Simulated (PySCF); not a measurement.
# LiSe at other levels of theory

Aim: see what other levels and later steps give for LiSe.

Program: PySCF 2.14.0. Level of theory: each script names its method and basis. These are calculated values, not measurements.

2 further runs of the same task are left out: 2 that didn't finish.

### 1 Where the work starts

LiSe: 2 atoms, charge 0, spin multiplicity 2.

Bond lengths: Li1–Se2 2.232 Å.

### 2 Base script

input.py

```python
from pyscf import gto, scf

mol = gto.M(
    atom='Li 0 0 0; Se 0 0 2.232',
    basis='sto-3g',
    charge=0,
    spin=1,
    verbose=4,
)
mf = scf.UHF(mol)
mf = mf.density_fit(auxbasis='def2-universal-jkfit')
mf.kernel()
mf.dip_moment()
print('orbital energies (hartree):', [e[max(0, n-3):n+3].round(4) for e, n in zip(mf.mo_energy, mol.nelec)])
```

Launch:

```sh
$ OMP_NUM_THREADS=1 python input.py
```

Log:

```text
PySCF version 2.14.0

[INPUT] verbose = 4
[INPUT] num. atoms = 2
[INPUT] num. electrons = 37
[INPUT] charge = 0
[INPUT] spin (= nelec alpha-beta = 2S) = 1
[INPUT] symmetry False subgroup None
[INPUT] Mole.unit = angstrom
[INPUT] Symbol           X                Y                Z      unit          X                Y                Z       unit  Magmom
[INPUT]  1 Li     0.000000000000   0.000000000000   0.000000000000 AA    0.000000000000   0.000000000000   0.000000000000 Bohr   0.0
[INPUT]  2 Se     0.000000000000   0.000000000000   2.232000000000 AA    0.000000000000   0.000000000000   4.217868710029 Bohr   0.0

nuclear repulsion = 24.1828295312903
number of shells = 11
number of NR pGTOs = 69
number of NR cGTOs = 23
basis = sto-3g
ecp = {}

******** <class 'pyscf.df.df_jk.DFUHF'> ********
method = DFUHF
initial guess = minao
damping factor = 0
level_shift factor = 0
DIIS = <class 'pyscf.scf.diis.CDIIS'>
diis_start_cycle = 1
diis_space = 8
diis_damp = 0
SCF conv_tol = 1e-09
SCF conv_tol_grad = None
SCF max_cycles = 50
direct_scf = False
number electrons alpha = 19  beta = 18
Set gradient conv threshold to 3.16228e-05
******** <class 'pyscf.df.df.DF'> ********
auxbasis = def2-universal-jkfit
init E= -2377.24213581757
[... the frontier-level lines of each cycle are left out ...]

cycle= 1 E= -2380.85164925667  delta_E= -3.61  |g|= 0.197  |ddm|= 1.34
cycle= 2 E= -2380.92160363178  delta_E= -0.07  |g|= 0.0199  |ddm|= 0.777
cycle= 3 E= -2380.92234262299  delta_E= -0.000739  |g|= 0.00729  |ddm|= 0.0614
cycle= 4 E= -2380.92253056012  delta_E= -0.000188  |g|= 0.00357  |ddm|= 0.0338
cycle= 5 E= -2380.92261428631  delta_E= -8.37e-05  |g|= 0.00166  |ddm|= 0.0296
cycle= 6 E= -2380.92263655425  delta_E= -2.23e-05  |g|= 0.000753  |ddm|= 0.0174
cycle= 7 E= -2380.92264125199  delta_E= -4.7e-06  |g|= 0.000143  |ddm|= 0.0104
cycle= 8 E= -2380.92264138274  delta_E= -1.31e-07  |g|= 5.13e-05  |ddm|= 0.00143
cycle= 9 E= -2380.92264139865  delta_E= -1.59e-08  |g|= 1.39e-05  |ddm|= 0.000483
cycle= 10 E= -2380.9226413998  delta_E= -1.15e-09  |g|= 5.23e-06  |ddm|= 0.000124
cycle= 11 E= -2380.92264139997  delta_E= -1.67e-10  |g|= 9.4e-07  |ddm|= 5.4e-05
Extra cycle  E= -2380.92264139997  delta_E= -1.82e-12  |g|= 5.38e-07  |ddm|= 3.5e-06
converged SCF energy = -2380.92264139997  <S^2> = 0.76405439  2S+1 = 2.0140054
Dipole moment(X, Y, Z, Debye): -0.00000,  0.00000, -4.23487
orbital energies (hartree): [array([-0.2952, -0.2715, -0.2431,  0.0809,  0.1786,  0.1899]), array([-0.6051, -0.2381, -0.2027,  0.0806,  0.1044,  0.1878])]
```

It took 0.59 s on 1 thread of Arm Neoverse V2, shared host.

In short: E(SCF) = -2380.922641 Eh, 11 cycles, ⟨S²⟩ = 0.764, μ = 4.23 D.

The bond length is a typed value, not an optimised one.

### 3 Revtpss (UKS)

Edit 1 changes functional: none (Hartree–Fock) → revtpss; SCF type: UHF → UKS; step after the SCF: none → analyze.

input.py

```python
from pyscf import gto, dft

mol = gto.M(
    atom='Li 0 0 0; Se 0 0 2.232',
    basis='sto-3g',
    charge=0,
    spin=1,
    verbose=4,
)
mf = dft.UKS(mol, xc='revtpss')
mf = mf.density_fit(auxbasis='def2-universal-jkfit')
mf.kernel()
mf.analyze()
print('orbital energies (hartree):', [e[max(0, n-3):n+3].round(4) for e, n in zip(mf.mo_energy, mol.nelec)])
```

Launch:

```sh
$ OMP_NUM_THREADS=1 python input.py
```

Log:

```text
PySCF version 2.14.0

[INPUT] verbose = 4
[INPUT] num. atoms = 2
[INPUT] num. electrons = 37
[INPUT] charge = 0
[INPUT] spin (= nelec alpha-beta = 2S) = 1
[INPUT] symmetry False subgroup None
[INPUT] Mole.unit = angstrom
[INPUT] Symbol           X                Y                Z      unit          X                Y                Z       unit  Magmom
[INPUT]  1 Li     0.000000000000   0.000000000000   0.000000000000 AA    0.000000000000   0.000000000000   0.000000000000 Bohr   0.0
[INPUT]  2 Se     0.000000000000   0.000000000000   2.232000000000 AA    0.000000000000   0.000000000000   4.217868710029 Bohr   0.0

nuclear repulsion = 24.1828295312903
number of shells = 11
number of NR pGTOs = 69
number of NR cGTOs = 23
basis = sto-3g
ecp = {}

******** <class 'pyscf.df.df_jk.DFUKS'> ********
method = DFUKS
initial guess = minao
damping factor = 0
level_shift factor = 0
DIIS = <class 'pyscf.scf.diis.CDIIS'>
diis_start_cycle = 1
diis_space = 8
diis_damp = 0
SCF conv_tol = 1e-09
SCF conv_tol_grad = None
SCF max_cycles = 50
direct_scf = False
number electrons alpha = 19  beta = 18
XC library pyscf.dft.libxc version 7.0.0
    S. Lehtola, C. Steigemann, M. J.T. Oliveira, and M. A.L. Marques.,  SoftwareX 7, 1–5 (2018)
XC functionals = revtpss
    J. P. Perdew, A. Ruzsinszky, G. I. Csonka, L. A. Constantin, and J. Sun.,  Phys. Rev. Lett. 103, 026403 (2009)
    J. P. Perdew, A. Ruzsinszky, G. I. Csonka, L. A. Constantin, and J. Sun.,  Phys. Rev. Lett. 106, 179902 (2011)
    J. P. Perdew, A. Ruzsinszky, G. I. Csonka, L. A. Constantin, and J. Sun.,  Phys. Rev. Lett. 103, 026403 (2009)
    J. P. Perdew, A. Ruzsinszky, G. I. Csonka, L. A. Constantin, and J. Sun.,  Phys. Rev. Lett. 106, 179902 (2011)
radial grids:
    Treutler-Ahlrichs [JCP 102, 346 (1995); DOI:10.1063/1.469408] (M4) radial grids

becke partition: Becke, JCP 88, 2547 (1988); DOI:10.1063/1.454033
pruning grids: <function nwchem_prune>
grids dens level: 3
symmetrized grids: False
atomic radii adjust function: <function treutler_atomic_radii_adjust>
small_rho_cutoff = 0
Set gradient conv threshold to 3.16228e-05
tot grids = 34152
init E= -2378.60283644426
[... the frontier-level lines of each cycle are left out ...]

cycle= 1 E= -2381.58151223762  delta_E= -2.98  |g|= 0.223  |ddm|= 1.38
cycle= 2 E= -2380.13316685557  delta_E= 1.45  |g|= 1.06  |ddm|= 2.79
cycle= 3 E= -2381.68820204117  delta_E= -1.56  |g|= 0.0657  |ddm|= 2.16
cycle= 4 E= -2381.69454647466  delta_E= -0.00634  |g|= 0.00916  |ddm|= 0.164
cycle= 5 E= -2381.69470234901  delta_E= -0.000156  |g|= 0.000477  |ddm|= 0.0332
cycle= 6 E= -2381.69470288789  delta_E= -5.39e-07  |g|= 7.65e-05  |ddm|= 0.0023
cycle= 7 E= -2381.69470293122  delta_E= -4.33e-08  |g|= 1.73e-05  |ddm|= 0.000929
cycle= 8 E= -2381.69470293264  delta_E= -1.42e-09  |g|= 9.07e-07  |ddm|= 0.000179
cycle= 9 E= -2381.69470293264  delta_E= -5.91e-12  |g|= 2.05e-07  |ddm|= 8.34e-06
Extra cycle  E= -2381.69470293264  delta_E= 1.82e-12  |g|= 3.06e-07  |ddm|= 5.69e-06
converged SCF energy = -2381.69470293264  <S^2> = 0.75327254  2S+1 = 2.0032699
**** SCF Summaries ****
Total Energy =                       -2381.694702932642940
Nuclear Repulsion Energy =              24.182829531290324
One-electron Energy =                -3384.478071570233624
Two-electron Energy =                  978.600539106300403
Two-electron Coulomb Energy =         1067.741495610846641
DFT Exchange-Correlation Energy =      -89.140956504546253
**** MO energy ****
                             alpha | beta                alpha | beta
MO #1   energy= -447.498508336515  | -447.497487328647  occ= 1 | 1
MO #2   energy= -55.4333634202006  | -55.432471432666   occ= 1 | 1
MO #3   energy= -50.77408637256    | -50.771539819658   occ= 1 | 1
MO #4   energy= -50.7702711958245  | -50.7696230412707  occ= 1 | 1
MO #5   energy= -50.769229059724   | -50.7685436386489  occ= 1 | 1
MO #6   energy= -6.81404274675336  | -6.81162800927091  occ= 1 | 1
MO #7   energy= -4.88026754656251  | -4.87495616178603  occ= 1 | 1
MO #8   energy= -4.86763703569745  | -4.86606267933928  occ= 1 | 1
MO #9   energy= -4.86262317171805  | -4.86098297282153  occ= 1 | 1
MO #10  energy= -1.81532019519093  | -1.81527660372256  occ= 1 | 1
MO #11  energy= -0.883114268138965 | -0.879156466911133 occ= 1 | 1
MO #12  energy= -0.880766196323855 | -0.877502521147674 occ= 1 | 1
MO #13  energy= -0.877865872784145 | -0.874560757809446 occ= 1 | 1
MO #14  energy= -0.869191098447068 | -0.867977788960952 occ= 1 | 1
MO #15  energy= -0.869008352577332 | -0.867885016968381 occ= 1 | 1
MO #16  energy= -0.470941051446165 | -0.434881109773507 occ= 1 | 1
MO #17  energy= -0.156495926263088 | -0.129619629201051 occ= 1 | 1
MO #18  energy= -0.143817273699689 | -0.100749991162256 occ= 1 | 1
MO #19  energy= -0.11469396646559  | -0.0857826025925077 occ= 1 | 0
MO #20  energy= -0.019558917336197 | -0.0186068924655185 occ= 0 | 0
MO #21  energy= 0.0595227314545878 | 0.0650201827606954 occ= 0 | 0
MO #22  energy= 0.064003053145543  | 0.0783921706554196 occ= 0 | 0
MO #23  energy= 0.234414623705093  | 0.247855710703638  occ= 0 | 0

To work with the spin densities directly, `use mulliken_meta_spin()` only printing them here.

 ** Mulliken spin pop alpha/beta on meta-lowdin orthogonal AOs **
 ** Mulliken Spin Density (per AO)  **
spin_pop of  0 Li 1s       -0.00004
spin_pop of  0 Li 2s       -0.02304
spin_pop of  0 Li 2px      -0.02969
spin_pop of  0 Li 2py       0.05565
spin_pop of  0 Li 2pz      -0.00052
spin_pop of  1 Se 1s        0.00000
spin_pop of  1 Se 2s        0.00000
spin_pop of  1 Se 3s       -0.00000
spin_pop of  1 Se 4s        0.00244
spin_pop of  1 Se 2px       0.00000
spin_pop of  1 Se 2py       0.00000
spin_pop of  1 Se 2pz       0.00000
spin_pop of  1 Se 3px       0.00003
spin_pop of  1 Se 3py       0.00066
spin_pop of  1 Se 3pz       0.00001
spin_pop of  1 Se 4px       0.02978
spin_pop of  1 Se 4py       0.94354
spin_pop of  1 Se 4pz       0.02118
spin_pop of  1 Se 3dxy     -0.00000
spin_pop of  1 Se 3dyz      0.00002
spin_pop of  1 Se 3dz^2    -0.00003
spin_pop of  1 Se 3dxz     -0.00001
spin_pop of  1 Se 3dx2-y2   -0.00000
 ** Mulliken Spin Density (per atom)  **
spin density of  0 Li =      0.00238
spin density of  1 Se =      0.99762
 ** Mulliken pop alpha/beta on meta-lowdin orthogonal AOs **
 ** Mulliken pop       alpha | beta **
pop of  0 Li 1s        0.99940 | 0.99943
pop of  0 Li 2s        0.19305 | 0.21609
pop of  0 Li 2px       0.09731 | 0.12700
pop of  0 Li 2py       0.05604 | 0.00038
pop of  0 Li 2pz       0.02893 | 0.02945
pop of  1 Se 1s        1.00000 | 1.00000
pop of  1 Se 2s        0.99999 | 0.99999
pop of  1 Se 3s        0.99990 | 0.99990
pop of  1 Se 4s        0.96763 | 0.96518
pop of  1 Se 2px       1.00000 | 1.00000
pop of  1 Se 2py       1.00000 | 1.00000
pop of  1 Se 2pz       1.00000 | 1.00000
pop of  1 Se 3px       0.99975 | 0.99972
pop of  1 Se 3py       0.99980 | 0.99914
pop of  1 Se 3pz       0.99941 | 0.99940
pop of  1 Se 4px       0.90322 | 0.87345
pop of  1 Se 4py       0.94446 | 0.00092
pop of  1 Se 4pz       0.81252 | 0.79134
pop of  1 Se 3dxy      1.00000 | 1.00000
pop of  1 Se 3dyz      0.99970 | 0.99968
pop of  1 Se 3dz^2     0.99918 | 0.99921
pop of  1 Se 3dxz      0.99971 | 0.99972
pop of  1 Se 3dx2-y2    1.00000 | 1.00000
In total            19.00000 | 18.00000
 ** Mulliken atomic charges   ( Nelec_alpha | Nelec_beta ) **
charge of  0Li =      0.25292  (     1.37473      1.37235 )
charge of  1Se =     -0.25292  (    17.62527     16.62765 )
Dipole moment(X, Y, Z, Debye):  0.00000,  0.00000, -3.21178
orbital energies (hartree): [array([-0.1565, -0.1438, -0.1147, -0.0196,  0.0595,  0.064 ]), array([-0.4349, -0.1296, -0.1007, -0.0858, -0.0186,  0.065 ])]
```

Run time: 2.3 s. Hardware: 1 thread of Arm Neoverse V2, shared host.

Outcome: E(SCF) = -2381.694703 Eh, 9 cycles, ⟨S²⟩ = 0.753, μ = 3.21 D.

### 4 Wb97 (UKS)

Edit 2 changes functional: none (Hartree–Fock) → wb97; SCF type: UHF → UKS; step after the SCF: none → analyze.

input.py

```python
from pyscf import gto, dft

mol = gto.M(
    atom='Li 0 0 0; Se 0 0 2.232',
    basis='sto-3g',
    charge=0,
    spin=1,
    verbose=4,
)
mf = dft.UKS(mol, xc='wb97')
mf = mf.density_fit(auxbasis='def2-universal-jkfit')
mf.kernel()
mf.analyze()
print('orbital energies (hartree):', [e[max(0, n-3):n+3].round(4) for e, n in zip(mf.mo_energy, mol.nelec)])
```

Launch:

```sh
$ OMP_NUM_THREADS=1 python input.py
```

Log:

```text
PySCF version 2.14.0

[INPUT] verbose = 4
[INPUT] num. atoms = 2
[INPUT] num. electrons = 37
[INPUT] charge = 0
[INPUT] spin (= nelec alpha-beta = 2S) = 1
[INPUT] symmetry False subgroup None
[INPUT] Mole.unit = angstrom
[INPUT] Symbol           X                Y                Z      unit          X                Y                Z       unit  Magmom
[INPUT]  1 Li     0.000000000000   0.000000000000   0.000000000000 AA    0.000000000000   0.000000000000   0.000000000000 Bohr   0.0
[INPUT]  2 Se     0.000000000000   0.000000000000   2.232000000000 AA    0.000000000000   0.000000000000   4.217868710029 Bohr   0.0

nuclear repulsion = 24.1828295312903
number of shells = 11
number of NR pGTOs = 69
number of NR cGTOs = 23
basis = sto-3g
ecp = {}

******** <class 'pyscf.df.df_jk.DFUKS'> ********
method = DFUKS
initial guess = minao
damping factor = 0
level_shift factor = 0
DIIS = <class 'pyscf.scf.diis.CDIIS'>
diis_start_cycle = 1
diis_space = 8
diis_damp = 0
SCF conv_tol = 1e-09
SCF conv_tol_grad = None
SCF max_cycles = 50
direct_scf = False
number electrons alpha = 19  beta = 18
XC library pyscf.dft.libxc version 7.0.0
    S. Lehtola, C. Steigemann, M. J.T. Oliveira, and M. A.L. Marques.,  SoftwareX 7, 1–5 (2018)
XC functionals = wb97
    J.-D. Chai and M. Head-Gordon.,  J. Chem. Phys. 128, 084106 (2008)
radial grids:
    Treutler-Ahlrichs [JCP 102, 346 (1995); DOI:10.1063/1.469408] (M4) radial grids

becke partition: Becke, JCP 88, 2547 (1988); DOI:10.1063/1.454033
pruning grids: <function nwchem_prune>
grids dens level: 3
symmetrized grids: False
atomic radii adjust function: <function treutler_atomic_radii_adjust>
small_rho_cutoff = 0
Set gradient conv threshold to 3.16228e-05
tot grids = 34152
Create RSH-DF object <pyscf.df.df.DF object> for omega=0.4
******** <class 'pyscf.df.df.DF'> ********
auxbasis = auxmol.basis = def2-universal-jkfit
init E= -2379.04211312807
[... the frontier-level lines of each cycle are left out ...]

cycle= 1 E= -2382.33472219095  delta_E= -3.29  |g|= 0.207  |ddm|= 1.36
cycle= 2 E= -2382.41333511195  delta_E= -0.0786  |g|= 0.026  |ddm|= 0.864
cycle= 3 E= -2382.4141939976  delta_E= -0.000859  |g|= 0.00535  |ddm|= 0.0753
cycle= 4 E= -2382.41427989725  delta_E= -8.59e-05  |g|= 0.00198  |ddm|= 0.0245
cycle= 5 E= -2382.41429557353  delta_E= -1.57e-05  |g|= 0.000711  |ddm|= 0.0115
cycle= 6 E= -2382.41429783338  delta_E= -2.26e-06  |g|= 0.00015  |ddm|= 0.00528
cycle= 7 E= -2382.41429793821  delta_E= -1.05e-07  |g|= 3.78e-05  |ddm|= 0.0011
cycle= 8 E= -2382.41429794513  delta_E= -6.92e-09  |g|= 7.65e-06  |ddm|= 0.000296
cycle= 9 E= -2382.41429794551  delta_E= -3.82e-10  |g|= 4.71e-06  |ddm|= 5.42e-05
Extra cycle  E= -2382.41429794565  delta_E= -1.45e-10  |g|= 4.46e-06  |ddm|= 2.35e-05
converged SCF energy = -2382.41429794565  <S^2> = 0.75422334  2S+1 = 2.0042189
**** SCF Summaries ****
Total Energy =                       -2382.414297945654198
Nuclear Repulsion Energy =              24.182829531290324
One-electron Energy =                -3385.294818636908985
Two-electron Energy =                  978.697691159964393
Two-electron Coulomb Energy =         1068.587040266326767
DFT Exchange-Correlation Energy =      -89.889349106362346
**** MO energy ****
                             alpha | beta                alpha | beta
MO #1   energy= -447.098295598397  | -447.097141245852  occ= 1 | 1
MO #2   energy= -55.5325576246353  | -55.5315062809328  occ= 1 | 1
MO #3   energy= -50.9906883953558  | -50.9880756153803  occ= 1 | 1
MO #4   energy= -50.9869344536061  | -50.9861517019911  occ= 1 | 1
MO #5   energy= -50.9856312180791  | -50.9848552134655  occ= 1 | 1
MO #6   energy= -6.96619241101191  | -6.96548046346404  occ= 1 | 1
MO #7   energy= -5.05866516328302  | -5.05658509089952  occ= 1 | 1
MO #8   energy= -5.04685242956856  | -5.04622334305673  occ= 1 | 1
MO #9   energy= -5.04108209605491  | -5.04044355401964  occ= 1 | 1
MO #10  energy= -1.99132998930198  | -1.99171057747667  occ= 1 | 1
MO #11  energy= -1.08324736868796  | -1.08153785050632  occ= 1 | 1
MO #12  energy= -1.08110598916906  | -1.07971651375503  occ= 1 | 1
MO #13  energy= -1.07763732280432  | -1.07625228903974  occ= 1 | 1
MO #14  energy= -1.06928772989211  | -1.06878378617252  occ= 1 | 1
MO #15  energy= -1.06922672954042  | -1.06876669627816  occ= 1 | 1
MO #16  energy= -0.644806185080521 | -0.586770470055938 occ= 1 | 1
MO #17  energy= -0.279321768424533 | -0.247393880455212 occ= 1 | 1
MO #18  energy= -0.266466584077168 | -0.215052362615444 occ= 1 | 1
MO #19  energy= -0.235940801134179 | 0.0519543180236209 occ= 1 | 0
MO #20  energy= 0.0714333020807502 | 0.0740340728373416 occ= 0 | 0
MO #21  energy= 0.160606337773353  | 0.165808040207193  occ= 0 | 0
MO #22  energy= 0.162108280884944  | 0.19021856942424   occ= 0 | 0
MO #23  energy= 0.351172894598122  | 0.360585929563479  occ= 0 | 0

To work with the spin densities directly, `use mulliken_meta_spin()` only printing them here.

 ** Mulliken spin pop alpha/beta on meta-lowdin orthogonal AOs **
 ** Mulliken Spin Density (per AO)  **
spin_pop of  0 Li 1s       -0.00005
spin_pop of  0 Li 2s       -0.03199
spin_pop of  0 Li 2px      -0.00634
spin_pop of  0 Li 2py       0.02545
spin_pop of  0 Li 2pz      -0.00434
spin_pop of  1 Se 1s        0.00000
spin_pop of  1 Se 2s        0.00000
spin_pop of  1 Se 3s        0.00000
spin_pop of  1 Se 4s        0.00354
spin_pop of  1 Se 2px       0.00000
spin_pop of  1 Se 2py       0.00000
spin_pop of  1 Se 2pz       0.00000
spin_pop of  1 Se 3px       0.00021
spin_pop of  1 Se 3py       0.00052
spin_pop of  1 Se 3pz       0.00003
spin_pop of  1 Se 4px       0.28044
spin_pop of  1 Se 4py       0.69970
spin_pop of  1 Se 4pz       0.03283
spin_pop of  1 Se 3dxy     -0.00000
spin_pop of  1 Se 3dyz      0.00001
spin_pop of  1 Se 3dz^2    -0.00002
spin_pop of  1 Se 3dxz     -0.00000
spin_pop of  1 Se 3dx2-y2   -0.00000
 ** Mulliken Spin Density (per atom)  **
spin density of  0 Li =     -0.01726
spin density of  1 Se =      1.01726
 ** Mulliken pop alpha/beta on meta-lowdin orthogonal AOs **
 ** Mulliken pop       alpha | beta **
pop of  0 Li 1s        0.99929 | 0.99934
pop of  0 Li 2s        0.17874 | 0.21072
pop of  0 Li 2px       0.06799 | 0.07433
pop of  0 Li 2py       0.05374 | 0.02829
pop of  0 Li 2pz       0.03277 | 0.03711
pop of  1 Se 1s        1.00000 | 1.00000
pop of  1 Se 2s        0.99999 | 0.99999
pop of  1 Se 3s        0.99990 | 0.99990
pop of  1 Se 4s        0.95940 | 0.95586
pop of  1 Se 2px       1.00000 | 1.00000
pop of  1 Se 2py       1.00000 | 1.00000
pop of  1 Se 2pz       1.00000 | 1.00000
pop of  1 Se 3px       0.99980 | 0.99959
pop of  1 Se 3py       0.99982 | 0.99930
pop of  1 Se 3pz       0.99945 | 0.99943
pop of  1 Se 4px       0.93246 | 0.65202
pop of  1 Se 4py       0.94669 | 0.24699
pop of  1 Se 4pz       0.83121 | 0.79837
pop of  1 Se 3dxy      1.00000 | 1.00000
pop of  1 Se 3dyz      0.99975 | 0.99974
pop of  1 Se 3dz^2     0.99926 | 0.99929
pop of  1 Se 3dxz      0.99975 | 0.99975
pop of  1 Se 3dx2-y2    1.00000 | 1.00000
In total            19.00000 | 18.00000
 ** Mulliken atomic charges   ( Nelec_alpha | Nelec_beta ) **
charge of  0Li =      0.31768  (     1.33253      1.34979 )
charge of  1Se =     -0.31768  (    17.66747     16.65021 )
Dipole moment(X, Y, Z, Debye): -0.00000, -0.00000, -4.16534
orbital energies (hartree): [array([-0.2793, -0.2665, -0.2359,  0.0714,  0.1606,  0.1621]), array([-0.5868, -0.2474, -0.2151,  0.052 ,  0.074 ,  0.1658])]
```

Run time: 5.9 s. Hardware: 1 thread of Arm Neoverse V2, shared host.

Outcome: E(SCF) = -2382.414298 Eh, 9 cycles, ⟨S²⟩ = 0.754, μ = 4.17 D.

[end of part 1 of 3]
